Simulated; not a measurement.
# Au on Pt (111), part 2 of 3

This session takes Pt and sets out to find where and how strongly Au adsorbs.

DFT RPBE, scalar-relativistic, plane waves, PAW. The steps go on from the part before.

## Step 3: Start: Au, hollow (nearest Pt)

Input file input.yaml:

```yaml
crystal:
  lattice:
    - [2.8233810868, 0.0, 0.0]
    - [-1.4116905434, 2.4451197457, 0.0]
    - [0.0, 0.0, 25.915843012]
  atoms:
    - { symbol: Pt, position: [0.6666666667, 0.3333333333, 0.3279847002] }
    - { symbol: Pt, position: [0.3333333333, 0.6666666667, 0.4169372766] }
    - { symbol: Pt, position: [0.0, 0.0, 0.5047676286] }
    - { symbol: Pt, position: [0.6666666667, 0.3333333333, 0.5940922106] }
    - { symbol: Au, position: [0.0, 0.0, 0.6782106395] }
basis:
  ecutwfc: 420
kpoints:
  mp_grid: { grid: [12, 12, 1] }
hamiltonian:
  xc: rpbe
scf:
  occupations: { method: gaussian, width: 0.1 }
output:
  forces: true
  eigenvalues: true
  write_density: true
  write_potential: true
  elf: true
  volumetric_format: npy
relax:
  adjacent_minimum: "off"
  f_tol: 0.03
  max_steps: 70
  constraints: [{ sites: [0, 1] }]
efield:
  axis: 3
  dipole_correction: true
```

Run with:

```bash
> dft run input.yaml --threads 2 --pin off --max-ram 5120MiB --backend cpu --events-out ev --progress --plain --runs-dir out
```

The log of the run:

```text
Warning: RAYON_NUM_THREADS=2 ignored (pool sized by the plan → 2); use --threads N
Engine: dft, aarch64-unknown-linux-gnu
Pseudopotentials: kind: paw
Pseudopotential: Pt, paw, valence charge 18, recommended cutoff 420 eV (normal), Pt.paw
Pseudopotential: Au, paw, valence charge 19, recommended cutoff 420 eV (normal), Au.paw
Functional definition: RPBE
  parameter kappa = 0.804
  parameter beta = 0.06672455060314922
  exchange = rpbe_x(kappa = kappa, mu = beta*pi^2/3)
  correlation = pbe_c(beta = beta)
Crystal: 5 atoms, lattice volume = 178.910 Å³
Basis set: ecut = 420 eV, 3531 PW (Γ), exchange–correlation on 40×40×360 points (8 copies of the dense FFT grid, shifted against one another)
Bands: 55, of which v1, the nominal top of the filled ones, is band 46 counted from 1 (45 counted from 0)
Symmetry: 6 space group operations
Space group: P3m1 (ITA 156), of the structure as read, at distance tolerance 5.6e-5 Å
k-points: 19 of 144 (time reversal used)
Non-local potential: Pt, projectors of the file, l = 0: 3, l = 1: 2, l = 2: 2, l = 3: 1
Non-local potential: Au, projectors of the file, l = 0: 3, l = 1: 2, l = 2: 2, l = 3: 1
PAW form: soft (Blöchl's): semilocal exchange-correlation on the pseudo side does not see the compensation charge
PAW frozen core: Pt, regenerated for the run's functional, and the local potential with it (the file was generated under x = pbe(κ = 0.804, μ = 0.2195149727645171), c = pbe(β = 0.06672455060314922))
PAW frozen core: Au, regenerated for the run's functional, and the local potential with it (the file was generated under x = pbe(κ = 0.804, μ = 0.2195149727645171), c = pbe(β = 0.06672455060314922))
PAW one-centre angular grid: Pt, 590 points (default); XC on 64 Gauss nodes
PAW one-centre angular grid: Au, 590 points (default); XC on 64 Gauss nodes
Initial density: superposition of atomic densities (neutral atoms: chi_scale 0, normalization atom), corrected by the library's trained network
Initial wavefunctions: pseudopotential atomic-orbital guess
Functional: x = rpbe, c = pbe(β = 0.06672455060314922)
SCF iter   1: F=—  HF=-63309.572777 eV  |F-HF|=—  |Δ(HF+E_count)|=         —  Δρ=1.20e-2  dr2=2.84e0  ethr=1.77e-3  p=0.022 e·Å  D=2.23e-2 V/Å  ΔV_dip=-0.58 eV  dr2_dipole=2.14e-1  V_vac-E_F(+/−)=4.55/5.13 eV  ⟨swp⟩=8.3  Hψ=4479  notcnv=0  defer=11
efield: sawtooth ramp at fractional position 0.9531 (placed from the atoms, in the widest stretch of the axis that holds none; the zero of the levels goes with the place), width 0.1000; the density the first Hamiltonian is built on has a dipole p = 0.022 e·Å; the dipole correction subtracts the counter field D = 2.23e-2 V/Å, which shifts the + side's vacuum level by -0.58 eV against the − side's; the planar-averaged density in the ramp window peaks in size at 2.3e-5 e/Å³
preconditioner: auto → LDOS  [metal: Δε(μ)=0.015 eV  Ē_g=7.820 eV  σ=0.100 eV  W_gap=0.08  n_scr=20 (ndim 8)  ℏωp=19.8 eV  f_vac=0.518  D(μ)=9.57/eV (n_scr^D=114)  β→1.0]
SCF iter   2: F=—  HF=-63309.525400 eV  |F-HF|=—  |Δ(HF+E_count)|=   4.74e-2  Δρ=6.57e-3  dr2=3.10e-1  ethr=1.77e-3  p=0.021 e·Å  D=2.17e-2 V/Å  ΔV_dip=-0.56 eV  dr2_dipole=1.17e-2  V_vac-E_F(+/−)=4.91/5.47 eV  ⟨swp⟩=2.0  Hψ=1283  notcnv=0  defer=40
SCF iter   3: F=—  HF=-63309.519451 eV  |F-HF|=—  |Δ(HF+E_count)|=   5.95e-3  Δρ=3.30e-3  dr2=1.49e-1  ethr=3.41e-4  p=0.017 e·Å  D=1.73e-2 V/Å  ΔV_dip=-0.45 eV  dr2_dipole=1.72e-2  V_vac-E_F(+/−)=5.00/5.45 eV  ⟨swp⟩=2.4  Hψ=1318  notcnv=0  defer=44
SCF iter   4: F=—  HF=-63309.513577 eV  |F-HF|=—  |Δ(HF+E_count)|=   5.87e-3  Δρ=1.22e-3  dr2=1.21e-2  ethr=1.64e-4  p=0.019 e·Å  D=1.92e-2 V/Å  ΔV_dip=-0.50 eV  dr2_dipole=3.61e-4  V_vac-E_F(+/−)=5.04/5.54 eV  ⟨swp⟩=2.1  Hψ=1257  notcnv=0  defer=44
SCF iter   5: F=—  HF=-63309.513093 eV  |F-HF|=—  |Δ(HF+E_count)|=   4.83e-4  Δρ=6.77e-4  dr2=3.00e-3  ethr=1.33e-5  p=0.018 e·Å  D=1.84e-2 V/Å  ΔV_dip=-0.48 eV  dr2_dipole=2.30e-5  V_vac-E_F(+/−)=5.05/5.53 eV  ⟨swp⟩=1.5  Hψ=1282  notcnv=0  defer=42
SCF iter   6: F=—  HF=-63309.512997 eV  |F-HF|=—  |Δ(HF+E_count)|=   9.62e-5  Δρ=2.67e-4  dr2=5.12e-4  ethr=3.30e-6  p=0.018 e·Å  D=1.86e-2 V/Å  ΔV_dip=-0.48 eV  dr2_dipole=4.36e-7  V_vac-E_F(+/−)=5.04/5.53 eV  ⟨swp⟩=1.6  Hψ=1110  notcnv=0  defer=42
SCF iter   7: F=-63309.512991 eV  HF=-63309.513009 eV  |F-HF|=1.77e-5  |Δ(HF+E_count)|=   1.16e-5  Δρ=8.39e-5  dr2=1.98e-5  ethr=2.47e-8  p=0.019 e·Å  D=1.88e-2 V/Å  ΔV_dip=-0.49 eV  dr2_dipole=3.39e-6  V_vac-E_F(+/−)=5.04/5.53 eV  ⟨swp⟩=22.5  Hψ=11556  notcnv=0
SCF 1 converged in 7 iterations: F = -63309.512991 eV  dr2 = 1.98e-5
  Residual-converged pass: ⟨swp⟩=1.0  Hψ=1121  notcnv=0  max |occ|·‖R‖ = 7.0e-9 eV (tolerance 1.0e-8 eV)  dr2=1.98e-5  dr2_onsite=6.87e-7  max |Δocc| = 8.6e-11
relax step   1: F+E_penalty+E_count = -63309.51299099 eV  Δ(F+E_penalty+E_count) = +0.000e0 eV  max|allowed force component| = 1.979e0 eV/Å  Δτ_max = 0.0000 Å  (7 SCF iters, dr2 threshold 2.25e-5 eV, accepted)
[... 13 lines left out ...]
relax step   2: F+E_penalty+E_count = -63309.74448565 eV  Δ(F+E_penalty+E_count) = -2.315e-1 eV  max|allowed force component| = 5.230e-1 eV/Å  Δτ_max = 0.1947 Å  (7 SCF iters, dr2 threshold 1.00e-4 eV, accepted)
[... 11 lines left out ...]
relax step   3: F+E_penalty+E_count = -63309.77623507 eV  Δ(F+E_penalty+E_count) = -3.175e-2 eV  max|allowed force component| = 1.419e-1 eV/Å  Δτ_max = 0.1988 Å  (8 SCF iters, dr2 threshold 1.71e-5 eV, accepted)
[... 14 lines left out ...]
relax step   4: F+E_penalty+E_count = -63309.77836344 eV  Δ(F+E_penalty+E_count) = -2.128e-3 eV  max|allowed force component| = 2.034e-2 eV/Å  Δτ_max = 0.0398 Å  (9 SCF iters, dr2 threshold 1.41e-6 eV, accepted)
[... 6 lines left out ...]
relax step   5: F+E_penalty+E_count = -63309.77836347 eV  Δ(F+E_penalty+E_count) = -3.548e-8 eV  max|allowed force component| = 2.039e-2 eV/Å  Δτ_max = 0.0000 Å  (2 SCF iters, accepted)
WARN: The input density's exchange-correlation potential varies sharply where the density is thin. Do not read a vacuum level from v_tot or v_xc, or from such a field of the output density. On a cell that repeats whose density bears no net charge and no dipole along the vacuum's axis use v_es (v_loc + v_h of the components); under efield.dipole_correction with no amplitude use v_es + v_field, which holds any external_charges[].barrier, or the levels of the report's work_function block, which leave it out; under a non-zero efield.amplitude the vacuum is tilted and has no level; on a cell that repeats and bears such a dipole with no correction it is tilted too, and efield.dipole_correction with no amplitude gives each side of its ramp a level where efield: is served; in a cell that repeats whose density bears a net charge (total_charge, or a fill off its count) it is curved and has none; of a slab under crystal.periodic whose density bears no net charge use v_es, which has a level on each side, short of where the two are joined; of another it falls or rises all the way out and has none; of a slab beside external_charges read slab_vacuum_level instead, which it has where they leave it neutral. The grid or the basis barely resolves most such structure, and the values can differ between equally converged runs; as a rule a tighter scf.convergence.dr2_threshold does not remove it. Where the density itself ripples (under the LDA too) a higher basis.ecutwfc lessens it. The files hold the spikes' plane waves up to the density's cutoff. Files: v_tot and the like, and their columns of v_z.tsv (output.write_potential); v_xc and the like, and their columns of v_comp_z.tsv (output.write_potential_components); where files of the output density stand in their place, no point of their own thin density is over the threshold below, and this is of outcome.potential() and, of a run that writes arrays (npy), the arrays of these names. Measured: with its Gaussian average of σ = 0.25 Å subtracted twice, the exchange-correlation potential is over 0.1 eV at 58 of the grid points where the equally averaged density (valence and model cores) is under 1e-3 e/Å³, and 0.122 eV at the most among them, at an averaged density of 1.9e-7 e/Å³. See output.write_potential in the manual, Limitations
SCF converged after 2 iterations
Free energy (F): -63309.778363 eV
Harris-Foulkes:  -63309.778364 eV  (|F-HF|=3.78e-8)
Internal energy: -63309.730717 eV  (E = F + TS)
E sigma→0 (E₀):  -63309.754540 eV
Entropy (-TS):   -0.047647 eV (-9.529 meV/atom)
Fermi energy:    6.729582 eV
Dipole field:    D = 0.014483 V/Å  (p = 0.014319 e·Å, saw-weighted, corrected)
Work function:   Φ+ = 5.1796 eV   Φ− = 5.5549 eV
Levels:          The Fermi level and band energies are counted from a zero that moves with the ramp; work functions are not
--- Per-component energies (eV) ---
  E_band       = -2136.171479
  E_kinetic    = 3148.353553
  E_local      = -150234.971624  (includes V_loc(G=0)·N_el)
  E_nonlocal   = 871.343362
  E_hartree    = 73535.513847
  E_xc         = -1272.413412
  E_vxc        = -1480.415197  (∫ρ·V_xc dr)
  E_paw        = -47591.102128  (= ΣΔE_a)
  E_vpaw       = -1511.279638  (= ΣTr[D̂ρ^β])
  E_aug_tail   = 0.002313  (compensation charges beyond the density's cutoff)
  E_efield     = 0.000104  (sawtooth field / dipole correction)
  E_vefield    = -0.214954  (∫n·V_field dr)
  E_ewald      = 58233.739760
  E_core_change = -0.196490  (= ΣΔE_core)
  E_smearing   = -0.047647  (= −TS)
  E_closure    = -0.000000  (closes the sum)
  Σ components = -63309.778363   (vs F -63309.778363, Δ=0.00e0)
--- Forces (eV/Å), atoms counted from 1 ---
  atom   1  Pt     0.00000000    -0.00000000    -0.10209980
  atom   2  Pt     0.00000000    -0.00000000     0.09798043
  atom   3  Pt     0.00000000     0.00000000    -0.01450854
  atom   4  Pt     0.00000000     0.00000000     0.02039178
  atom   5  Au    -0.00000000    -0.00000000    -0.00165601
  max |Σ_I F_I| component: 1.08e-4 eV/Å
--- Band table (eV; the first three rows and the last of 19) ---
  k-point 0: bands = ["-98.0381", "-91.5413", "-91.5256", "-91.2517", "-91.0655", "-49.4643", "-49.4643", "-49.4210", "-45.9058", "-45.7081", "-45.6416", "-45.6416", "-45.6107", "-45.6107", "-45.4138", "-45.4138", "-45.3563", "-45.2535", "-45.2535", "-45.0996", "-2.4315", "-1.4687", "-0.6250", "0.0019", "0.1287", "2.7318", "2.8625", "2.8625", "3.1942", "3.3392", "3.3392", "3.3916", "3.4492", "3.4492", "3.6995", "3.6995", "3.9224", "3.9224", "4.3986", "4.6468", "4.6468", "5.2692", "5.2692", "5.5652", "5.5652", "6.1740", "6.1740", "6.3982", "6.6762", "6.6762", "7.2772", "11.4880", "12.0487", "12.5853", "13.7774"]
[... 3 lines left out ...]
--- Relaxed structure (5 steps of the walk, 5 accepted, 0 SCFs on fresh bases) ---
  F+E_penalty+E_count = -63309.77836347 eV   max|allowed force component| = 2.039e-2 eV/Å
  atoms:
    - { symbol: Pt, position: [0.6666666666666666, 0.3333333333333333, 0.3279847001999999] }
    - { symbol: Pt, position: [0.3333333333333333, 0.6666666666666667, 0.4169372766] }
    - { symbol: Pt, position: [-2.324899250970521e-17, -1.4802973661453342e-17, 0.505137948676363] }
    - { symbol: Pt, position: [0.6666666666666666, 0.3333333333333333, 0.5948358450855039] }
    - { symbol: Au, position: [-7.518642745849588e-18, -1.4802973661453342e-17, 0.6919488519943776] }
```

Wall time 97 s (2 threads of Arm Neoverse N1, shared host); peak memory 0.51 GiB.

Relaxation path:

| step | E - E(step 1) (eV/cell) | largest force component (eV/Å) |
| --- | --- | --- |
| 1 | 0.0000 | 1.9791 |
| 2 | -0.2315 | 0.5230 |
| 3 | -0.2632 | 0.1419 |
| 4 | -0.2654 | 0.0203 |
| 5 | -0.2654 | 0.0204 |

Step 1 is the start.

Read from this run: work function 5.18 eV (top face), 5.55 eV (bottom face); dipole along +c 0.014 e·Å per cell.

Plane-averaged electrostatic potential energy of an electron across the slab, counted from the Fermi level:

(z (Å), V (eV)): (2.59, 5.56), (3.17, 5.56), (3.46, 5.55), (4.03, 5.55), (4.32, 5.55), (4.90, 5.55), (5.18, 5.55), (5.76, 5.52), (6.05, 5.48), (6.62, 5.19), (6.91, 4.74), (7.49, 1.25), (7.77, -5.38), (8.35, -21.96), (8.64, -22.15), (9.21, -6.18), (9.50, -0.27), (10.08, -6.18), (10.37, -15.65), (10.94, -22.42), (11.23, -16.06), (11.81, -0.68), (12.09, -0.72), (12.67, -16.19), (12.96, -22.46), (13.53, -15.52), (13.82, -6.04), (14.40, -0.17), (14.69, -5.82), (15.26, -22.08), (15.55, -22.35), (16.13, -6.36), (16.41, 0.16), (16.99, -0.45), (17.28, -7.31), (17.85, -17.53), (18.14, -16.60), (18.72, -3.51), (19.00, 1.77), (19.58, 4.53), (19.87, 4.89), (20.44, 5.12), (20.73, 5.15), (21.31, 5.17), (21.60, 5.18), (22.17, 5.18), (22.46, 5.18), (23.04, 5.18), (23.32, 5.18), (23.90, 5.18)

Density in a lattice plane of the grid's cell (edges 2.82 and 25.92 Å, at 1.000 of the third edge), which holds Pt and Au.

Values in e/Å³, 12 rows by 6 columns:
```
 0.00  0.00  0.00  0.00  0.00  0.00
 0.00  0.00  0.00  0.00  0.00  0.00
 0.10  0.08  0.04  0.03  0.04  0.08
 4.72  2.44  0.45  0.21  0.45  2.44
 0.24  0.34  0.84  1.49  0.84  0.34
11.59  7.12  1.01  0.35  1.01  7.12
 0.24  0.38  1.04  1.90  1.04  0.38
 0.24  0.36  0.97  1.75  0.97  0.36
 0.01  0.01  0.01  0.01  0.01  0.01
 0.00  0.00  0.00  0.00  0.00  0.00
 0.00  0.00  0.00  0.00  0.00  0.00
 0.00  0.00  0.00  0.00  0.00  0.00
```
Columns run along the first of these edges and rows up along the second, over one cell in 6 and 12 even steps from the bottom left corner. Atoms in the plane (fractional): Pt at (1.00, 0.51), Au at (1.00, 0.69).

ELF in the same plane.

Values, 12 rows by 6 columns:
```
0.00 0.00 0.00 0.00 0.00 0.00
0.00 0.00 0.00 0.00 0.00 0.00
0.24 0.21 0.15 0.10 0.15 0.21
0.53 0.47 0.26 0.19 0.26 0.47
0.24 0.24 0.32 0.42 0.32 0.24
0.67 0.65 0.35 0.27 0.35 0.65
0.23 0.25 0.35 0.44 0.35 0.25
0.25 0.25 0.33 0.41 0.33 0.25
0.04 0.05 0.06 0.06 0.06 0.05
0.00 0.00 0.00 0.00 0.00 0.00
0.00 0.00 0.00 0.00 0.00 0.00
0.00 0.00 0.00 0.00 0.00 0.00
```
Columns run along the first of these edges and rows up along the second, over one cell in 6 and 12 even steps from the bottom left corner. Atoms in the plane (fractional): Pt at (1.00, 0.51), Au at (1.00, 0.69).

Both are smooth fields of the valence electrons: close to the nuclei they are not physical.

(Part 2 of 3 ends here.)
